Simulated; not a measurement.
# AsH2+ (singlet): correlated methods under varied settings at scale of all distances = 1.778

What do other methods and options give for AsH2+ (singlet) at this geometry, and how long do they take?

Method: the settings change from run to run; program: unnamed code, Gaussian basis.

15 further runs of the same task are left out: 8 that didn't finish, 7 set aside as unsound or not needed.

## Step 1: The geometry

The geometry derives from a PBE0/def2-TZVP stationary point (not a proven minimum). All distances are scaled together. No spin-orbit coupling is included. The filled d shell of As may be among the frozen orbitals whatever the setting's name suggests; the logs give the count.

3 atoms, charge 1, spin multiplicity 1.

Atoms are counted from 1 here; the program's logs count them from 0.

No contacts short enough for the rule that draws bonds.

## Step 2: NEVPT2(2,6)/cc-pVDZ

The input, in.yaml:

```yaml
crystal:
  periodic: [false, false, false]
  atoms:
    - {symbol: As, position_ang: [0.000000, -0.049973, 0.000000]}
    - {symbol: H, position_ang: [0.000000, 1.857285, -1.939619]}
    - {symbol: H, position_ang: [0.000000, 1.857281, 1.939623]}
basis:
  gaussian: {orbitals: cc-pVDZ}
total_charge: 1
correlation: {method: sc_nevpt2, electrons: outside_noble_gas, active_space: {window: {electrons: 2, orbitals: 6}, states: [{multiplicity: 1, weights: [0.5, 1, 0.5]}, {multiplicity: 3, weights: [1]}], root: 0}}
output: {forces: true}
```

Launch:

```bash
$ dft run in.yaml --threads 1 --pin off --events-out ev --progress --plain --max-ram 2393MiB
```

The log of the run, cut to the lines that bear on the results:

```text
Functional definition: HF
  name "HF"
  cite "Fock, Z. Phys. 61, 126 (1930) doi:10.1007/BF01340294"
  parent pbe
[...]
672 factors; integrals over basis functions are off by at most 2.1e-7 eV
[...]
mean field -60809.25985371 eV, -2234.6990816270 hartree, gradient 5.4e-6 eV, S^2 0.000000; 0 other end points of the search recorded, 0 dependent functions left out; unrestricted orbitals would lower it
reference -60809.25985371 eV, -2234.6990816270 hartree; 17, 17 occupied and 20, 20 virtual orbitals, 672 factors
state -60811.18298858 eV, -2234.7697555300 hartree
state -60810.70858125 eV, -2234.7523213822 hartree
state -60808.12241694 eV, -2234.6572815967 hartree
state -60811.18298858 eV, -2234.7697555300 hartree; corrected -60813.32708326 eV, -2234.8485495562 hartree
state -60810.70858125 eV, -2234.7523213822 hartree; corrected -60812.87191796 eV, -2234.8318225398 hartree
state -60808.12241694 eV, -2234.6572815967 hartree; corrected -60811.04335925 eV, -2234.7646242469 hartree
state -60810.80370760 eV, -2234.7558172111 hartree
state -60810.80370760 eV, -2234.7558172111 hartree; corrected -60812.98279858 eV, -2234.8358973276 hartree
[...]
WARN: the results are in doubt because the forces break the atoms' symmetry
Total energy: -60813.32708326 eV, -2234.8485495562 hartree
Atom 0 at     0.000000    -0.049973     0.000000 Å, force    -0.000000     2.713768     0.913600 eV/Å
Atom 1 at     0.000000     1.857285    -1.939619 Å, force     0.000000    -0.907709     0.945885 eV/Å
Atom 2 at     0.000000     1.857281     1.939623 Å, force     0.000000    -1.806059    -1.859486 eV/Å
Dipole moment:    -0.000000     0.254637     0.116878 e Å
In doubt: the forces break the atoms' symmetry
```

It took 3.3 s on 1 thread of Arm Neoverse V2, shared host.

From the report: 20 determinants; active occupations (of the averaged states) 1.05, 0.67, 0.17, 0.12, 0.00, 0.00. The program marks this result as in doubt; its last lines say why.

## Step 3: BCCD on RHF/cc-pVDZ

The input, in.yaml:

```yaml
crystal:
  periodic: [false, false, false]
  atoms:
    - {symbol: As, position_ang: [0.000000, -0.049973, 0.000000]}
    - {symbol: H, position_ang: [0.000000, 1.857285, -1.939619]}
    - {symbol: H, position_ang: [0.000000, 1.857281, 1.939623]}
basis:
  gaussian: {orbitals: cc-pVDZ}
total_charge: 1
magnetization: {spin_polarized: false}
correlation: {method: bccd, electrons: outside_noble_gas}
scf: {lower_state_search: full}
```

Same command.

The log of the run, cut to the lines that bear on the results:

```text
Functional definition: HF
  name "HF"
  cite "Fock, Z. Phys. 61, 126 (1930) doi:10.1007/BF01340294"
  parent pbe
[...]
417 factors; integrals over basis functions are off by at most 4.4e-4 eV
[...]
mean field -60809.25987570 eV, -2234.6990824353 hartree, gradient 5.9e-6 eV, S^2 0.000000; 2 other end points of the search recorded, 0 dependent functions left out; unrestricted orbitals would lower it
determinant -60809.25987570 eV, -2234.6990824353 hartree, with singles and doubles -60814.72725490 eV, -2234.9000049150 hartree
determinant -60806.22983289 eV, -2234.5877304157 hartree, with singles and doubles -60811.63481892 eV, -2234.7863599886 hartree
determinant -60805.99425091 eV, -2234.5790729376 hartree, with singles and doubles -60811.55628515 eV, -2234.7834739258 hartree
[...]
unrestricted determinant -60812.72471727 eV, -2234.8264130144 hartree, S^2 1.7793
14 core orbitals not correlated: weight in the atoms' cores, before any rotation towards them, 1.000 or more for the frozen orbitals, at most 0.000 for the correlated occupied ones
reference -60809.25987570 eV, -2234.6990824353 hartree; 3, 3 occupied and 20, 20 virtual orbitals, 417 factors
second order -3.61718750 eV of doubles, -0.00000000 eV of singles
cycle   1  -5.51631803 eV  change   -4.9e-2 eV  update   5.7e-2
[...]
cycle  11  -5.49073249 eV  change   -2.5e-6 eV  update   5.6e-6
Total energy: -60814.75060819 eV, -2234.9008631325 hartree
```

Wall time 3.3 s (1 thread of Arm Neoverse V2, shared host).

From the report: correlation -5.4907 eV; largest double amplitude 0.30.

## Step 4: CCSD on RHF/def2-SVP

The input, in.yaml:

```yaml
crystal:
  periodic: [false, false, false]
  atoms:
    - {symbol: As, position_ang: [0.000000, -0.049973, 0.000000]}
    - {symbol: H, position_ang: [0.000000, 1.857285, -1.939619]}
    - {symbol: H, position_ang: [0.000000, 1.857281, 1.939623]}
basis:
  gaussian: {orbitals: def2-SVP}
total_charge: 1
magnetization: {spin_polarized: false}
hamiltonian: {pseudopotentials: {relativity: none}}
correlation: {method: ccsd, electrons: all, diis_vectors: 2}
scf: {omitted_lower_state_checks: [cluster_reference]}
output: {forces: true}
```

The command is unchanged.

The log of the run, cut to the lines that bear on the results:

```text
Functional definition: HF
  name "HF"
  cite "Fock, Z. Phys. 61, 126 (1930) doi:10.1007/BF01340294"
  parent pbe
[...]
418 factors; integrals over basis functions are off by at most 3.2e-4 eV
[...]
mean field -60802.49288332 eV, -2234.4504000520 hartree, gradient 2.1e-6 eV, S^2 0.000000; 0 other end points of the search recorded, 0 dependent functions left out; unrestricted orbitals would lower it
reference -60802.49288332 eV, -2234.4504000520 hartree; 17, 17 occupied and 25, 25 virtual orbitals, 418 factors
second order -7.90361191 eV of doubles, -0.00000000 eV of singles
cycle   1  -8.11012663 eV  change   -2.1e-1 eV  update   1.6e-1
[...]
cycle  24  -9.31147925 eV  change   -3.5e-6 eV  update   1.1e-6
[...]
Total energy: -60811.80436257 eV, -2234.7925906028 hartree
Atom 0 at     0.000000    -0.049973     0.000000 Å, force    -0.000000     1.906785     0.000002 eV/Å
Atom 1 at     0.000000     1.857285    -1.939619 Å, force     0.000000    -0.953394     0.981734 eV/Å
Atom 2 at     0.000000     1.857281     1.939623 Å, force     0.000000    -0.953392    -0.981736 eV/Å
Dipole moment:     0.000000     0.146458     0.000000 e Å
Checks for a lower state left out: cluster_reference
```

Wall time 2.7 s (1 thread of Arm Neoverse V2, shared host).

From the report: correlation -9.3115 eV; T1 0.020; largest double amplitude 0.29.

## Step 5: CASSCF(4,2)/cc-pVDZ

The input, in.yaml:

```yaml
crystal:
  periodic: [false, false, false]
  atoms:
    - {symbol: As, position_ang: [0.000000, -0.049973, 0.000000]}
    - {symbol: H, position_ang: [0.000000, 1.857285, -1.939619]}
    - {symbol: H, position_ang: [0.000000, 1.857281, 1.939623]}
basis:
  gaussian: {orbitals: cc-pVDZ}
total_charge: 1
hamiltonian: {pseudopotentials: {relativity: scalar}}
correlation: {active_space: {window: {electrons: 4, orbitals: 2}}}
```

The command is unchanged.

The log of the run:

```text
Functional definition: HF
  name "HF"
  cite "Fock, Z. Phys. 61, 126 (1930) doi:10.1007/BF01340294"
  parent pbe
  exchange = exact_x
  correlation = 0
417 factors; integrals over basis functions are off by at most 4.4e-4 eV
mean field evaluation 1: about -61337.0894 eV, gradient 4.9e0 eV
mean field evaluation 2: about -61337.0910 eV, gradient 4.9e0 eV
mean field evaluation 4: about -61337.2163 eV, gradient 8.4e-1 eV
mean field evaluation 8: about -61337.2213 eV, gradient 6.5e-4 eV
mean field -61337.22126712 eV, -2254.1013057047 hartree, gradient 2.8e-6 eV, S^2 0.000000; 0 other end points of the search recorded, 0 dependent functions left out
reference -61337.22126712 eV, -2254.1013057047 hartree; 17, 17 occupied and 20, 20 virtual orbitals, 417 factors
state -61337.22126712 eV, -2254.1013057047 hartree
Total energy: -61337.22126712 eV, -2254.1013057047 hartree
Relativity: scalar
```

Wall time 1.5 s (1 thread of Arm Neoverse V2, shared host).

From the report: 1 determinant; active occupations 2.00, 2.00. With so small a space the active step adds no correlation: the energy is the mean field's.

## Step 6: CASCI(2,3)/cc-pVDZ

in.yaml, as its differences from that of step 5:

```diff
@@ -9,3 +9,4 @@
 total_charge: 1
-hamiltonian: {pseudopotentials: {relativity: scalar}}
-correlation: {active_space: {window: {electrons: 4, orbitals: 2}}}
+hamiltonian: {pseudopotentials: {relativity: none}}
+correlation: {active_space: {window: {electrons: 2, orbitals: 3}, fixed_orbitals: true, states: [{multiplicity: 1, weights: [1, 1]}, {multiplicity: 3, weights: [1]}]}}
+scf: {lower_state_search: full}
```

Same command.

The log of the run:

```text
Functional definition: HF
  name "HF"
  cite "Fock, Z. Phys. 61, 126 (1930) doi:10.1007/BF01340294"
  parent pbe
  exchange = exact_x
  correlation = 0
672 factors; integrals over basis functions are off by at most 2.1e-7 eV
mean field evaluation 1: about -60809.1252 eV, gradient 4.8e0 eV
mean field evaluation 2: about -60809.1327 eV, gradient 4.9e0 eV
mean field evaluation 4: about -60809.2551 eV, gradient 8.4e-1 eV
mean field evaluation 8: about -60809.2599 eV, gradient 8.5e-4 eV
mean field -60809.25985371 eV, -2234.6990816270 hartree, gradient 5.4e-6 eV, S^2 0.000000; 0 other end points of the search recorded, 0 dependent functions left out
reference -60809.25985371 eV, -2234.6990816270 hartree; 17, 17 occupied and 20, 20 virtual orbitals, 672 factors
state -60809.58141226 eV, -2234.7108986857 hartree
state -60808.20913915 eV, -2234.6604685793 hartree
state -60809.00539433 eV, -2234.6897304174 hartree
Total energy: -60808.93198191 eV, -2234.6870325608 hartree
```

Run time: 0.39 s. Hardware: 1 thread of Arm Neoverse V2, shared host.

From the report: 3 determinants; active occupations (of the averaged states) 1.30, 0.67, 0.03.

## Step 7: CCSD on RHF/cc-pVDZ

The input, in.yaml:

```yaml
crystal:
  periodic: [false, false, false]
  atoms:
    - {symbol: As, position_ang: [0.000000, -0.049973, 0.000000]}
    - {symbol: H, position_ang: [0.000000, 1.857285, -1.939619]}
    - {symbol: H, position_ang: [0.000000, 1.857281, 1.939623]}
basis:
  gaussian: {orbitals: cc-pVDZ}
total_charge: 1
magnetization: {spin_polarized: false}
correlation: {method: ccsd, electrons: valence, diis_vectors: 1}
scf: {lower_state_search: full}
```

Same command.

The log of the run, cut to the lines that bear on the results:

```text
Functional definition: HF
  name "HF"
  cite "Fock, Z. Phys. 61, 126 (1930) doi:10.1007/BF01340294"
  parent pbe
[...]
417 factors; integrals over basis functions are off by at most 4.4e-4 eV
[...]
mean field -60809.25987570 eV, -2234.6990824353 hartree, gradient 5.9e-6 eV, S^2 0.000000; 2 other end points of the search recorded, 0 dependent functions left out; unrestricted orbitals would lower it
determinant -60809.25987570 eV, -2234.6990824353 hartree, with singles and doubles -60815.08294762 eV, -2234.9130763813 hartree
determinant -60806.22983289 eV, -2234.5877304157 hartree, with singles and doubles -60812.00081889 eV, -2234.7998102397 hartree
determinant -60805.99425091 eV, -2234.5790729376 hartree, with singles and doubles -60811.92420013 eV, -2234.7969945520 hartree
[...]
unrestricted determinant -60812.72471727 eV, -2234.8264130144 hartree, S^2 1.7793
9 core orbitals not correlated: weight in the atoms' cores, before any rotation towards them, 1.000 or more for the frozen orbitals, at most 0.000 for the correlated occupied ones
reference -60809.25987570 eV, -2234.6990824353 hartree; 8, 8 occupied and 20, 20 virtual orbitals, 417 factors
second order -4.00774612 eV of doubles, -0.00000000 eV of singles
cycle   1  -5.82452759 eV  change   -1.5e-3 eV  update   5.4e-3
[...]
cycle  24  -5.83925701 eV  change   -2.1e-6 eV  update   3.4e-6
Total energy: -60815.09913271 eV, -2234.9136711725 hartree
```

It took 3.5 s on 1 thread of Arm Neoverse V2, shared host.

From the report: correlation -5.8393 eV; T1 0.029; largest double amplitude 0.30.

## Step 8: MP2 on RHF/def2-TZVP

in.yaml, as its differences from that of step 7:

```diff
@@ -7,6 +7,7 @@
 basis:
-  gaussian: {orbitals: cc-pVDZ}
+  gaussian: {orbitals: def2-TZVP}
 total_charge: 1
 magnetization: {spin_polarized: false}
-correlation: {method: ccsd, electrons: valence, diis_vectors: 1}
-scf: {lower_state_search: full}
+correlation: {method: mp2, electrons: all}
+scf: {lower_state_search: off}
+output: {forces: true}
```

Launched as before.

The log of the run, cut to the lines that bear on the results:

```text
Functional definition: HF
  name "HF"
  cite "Fock, Z. Phys. 61, 126 (1930) doi:10.1007/BF01340294"
  parent pbe
[...]
414 factors; integrals over basis functions are off by at most 4.8e-4 eV
[...]
mean field -60810.13490947 eV, -2234.7312393331 hartree, gradient 2.5e-6 eV, S^2 0.000000; 0 other end points of the search recorded, 0 dependent functions left out; unrestricted orbitals would lower it
reference -60810.13490947 eV, -2234.7312393331 hartree; 17, 17 occupied and 43, 43 virtual orbitals, 414 factors
second order -10.28797282 eV of doubles, -0.00000000 eV of singles
[...]
Total energy: -60820.42288229 eV, -2235.1093153609 hartree
Atom 0 at     0.000000    -0.049973     0.000000 Å, force    -0.000000     2.877248     0.000003 eV/Å
Atom 1 at     0.000000     1.857285    -1.939619 Å, force     0.000000    -1.438626     1.555473 eV/Å
Atom 2 at     0.000000     1.857281     1.939623 Å, force    -0.000000    -1.438622    -1.555476 eV/Å
Dipole moment:     0.000000     0.422996     0.000000 e Å
Checks for a lower state left out: starts, cluster_reference, orbital_swaps, neighbouring_geometries, increment
```

Wall time 0.63 s (1 thread of Arm Neoverse V2, shared host).

## Step 9: HF/cc-pVDZ

in.yaml, as its differences from that of step 8:

```diff
@@ -7,7 +7,6 @@
 basis:
-  gaussian: {orbitals: def2-TZVP}
+  gaussian: {orbitals: cc-pVDZ}
 total_charge: 1
 magnetization: {spin_polarized: false}
-correlation: {method: mp2, electrons: all}
-scf: {lower_state_search: off}
-output: {forces: true}
+hamiltonian: {xc: hf}
+output: {orbitals: {seedname: orbitals}}
```

Same command.

The log of the run:

```text
Functional definition: HF
  name "HF"
  cite "Fock, Z. Phys. 61, 126 (1930) doi:10.1007/BF01340294"
  parent pbe
  exchange = exact_x
  correlation = 0
417 factors; integrals over basis functions are off by at most 4.4e-4 eV
mean field evaluation 1: about -60809.1325 eV, gradient 4.8e0 eV
mean field evaluation 2: about -60809.1340 eV, gradient 4.8e0 eV
mean field evaluation 4: about -60809.2552 eV, gradient 8.3e-1 eV
mean field evaluation 8: about -60809.2599 eV, gradient 8.9e-4 eV
mean field -60809.25987570 eV, -2234.6990824353 hartree, gradient 2.6e-5 eV, S^2 0.000000; 0 other end points of the search recorded, 0 dependent functions left out
reference -60809.25987570 eV, -2234.6990824353 hartree; 17, 17 occupied and 20, 20 virtual orbitals, 417 factors
Total energy: -60809.25987570 eV, -2234.6990824353 hartree
```

Wall time 0.27 s (1 thread of Arm Neoverse V2, shared host).

## Step 10: NEVPT2(4,8)/cc-pVDZ

in.yaml, as its differences from that of step 9:

```diff
@@ -9,4 +9,3 @@
 total_charge: 1
-magnetization: {spin_polarized: false}
-hamiltonian: {xc: hf}
-output: {orbitals: {seedname: orbitals}}
+hamiltonian: {pseudopotentials: {relativity: scalar}}
+correlation: {method: sc_nevpt2, electrons: all, active_space: {window: {electrons: 4, orbitals: 8}, states: [{multiplicity: 1, weights: [1, 1]}]}}
```

Same command.

The log of the run:

```text
Functional definition: HF
  name "HF"
  cite "Fock, Z. Phys. 61, 126 (1930) doi:10.1007/BF01340294"
  parent pbe
  exchange = exact_x
  correlation = 0
673 factors; integrals over basis functions are off by at most 2.1e-7 eV
mean field evaluation 1: about -61337.0814 eV, gradient 4.9e0 eV
mean field evaluation 2: about -61337.0894 eV, gradient 4.9e0 eV
mean field evaluation 4: about -61337.2163 eV, gradient 8.4e-1 eV
mean field evaluation 8: about -61337.2212 eV, gradient 6.1e-4 eV
mean field -61337.22124633 eV, -2254.1013049407 hartree, gradient 2.6e-6 eV, S^2 0.000000; 0 other end points of the search recorded, 0 dependent functions left out; unrestricted orbitals would lower it
reference -61337.22124633 eV, -2254.1013049407 hartree; 17, 17 occupied and 20, 20 virtual orbitals, 673 factors
state -61341.33450367 eV, -2254.2524643601 hartree
state -61340.93050551 eV, -2254.2376177016 hartree
state -61341.33450367 eV, -2254.2524643601 hartree; corrected -61343.21893978 eV, -2254.3217161096 hartree
state -61340.93050551 eV, -2254.2376177016 hartree; corrected -61342.79813469 eV, -2254.3062518078 hartree
Total energy: -61343.00853723 eV, -2254.3139839587 hartree
Relativity: scalar
```

Wall time 4.1 s (1 thread of Arm Neoverse V2, shared host).

From the report: 400 determinants; active occupations (of the averaged states) 1.56, 1.19, 0.50, 0.44, 0.31, 0.00, 0.00, 0.00.

## Step 11: The runs in one table

Where basis and cores are those of an earlier FCI/cc-pVDZ run (-60815.0625 eV), and the state is the same kind, the miss against it is given. † marks a result that the program doubts.

```
                                                       level         correlated  functions  energy (eV)  from FCI (meV)    time
           NEVPT2(2,6)/cc-pVDZ (lowest root of an average) †  outside noble gas         37  -60813.3271                   3.3 s
                                         BCCD on RHF/cc-pVDZ  outside noble gas         37  -60814.7506           311.9   3.3 s
                                        CCSD on RHF/def2-SVP                all         42  -60811.8044                   2.7 s
                        CASSCF(4,2)/cc-pVDZ (relativity set)                            37  -61337.2213                   1.5 s
                 CASCI(2,3)/cc-pVDZ (mean of several states)                            37  -60808.9320                  0.39 s
                                         CCSD on RHF/cc-pVDZ            valence         37  -60815.0991                   3.5 s
                                        MP2 on RHF/def2-TZVP                all         60  -60820.4229                  0.63 s
                                                  HF/cc-pVDZ                            37  -60809.2599          5802.6  0.27 s
NEVPT2(4,8)/cc-pVDZ (mean of several states, relativity set)                all         37  -61343.0085                   4.1 s
```

## Step 12: What came out

```
quantity                                                                value
    runs                                                                    9
quickest                                                   HF/cc-pVDZ, 0.27 s
 slowest  NEVPT2(4,8)/cc-pVDZ (mean of several states, relativity set), 4.1 s
```

**Reading.** Total energies in different bases, with other cores or another treatment of relativity can't be set against each other. NEVPT2(4,8)/cc-pVDZ (mean of several states, relativity set) took 15 times as long as HF/cc-pVDZ; the jobs differ in more than the method. Hartree-Fock, CASSCF and CASCI lack dynamic correlation by design.
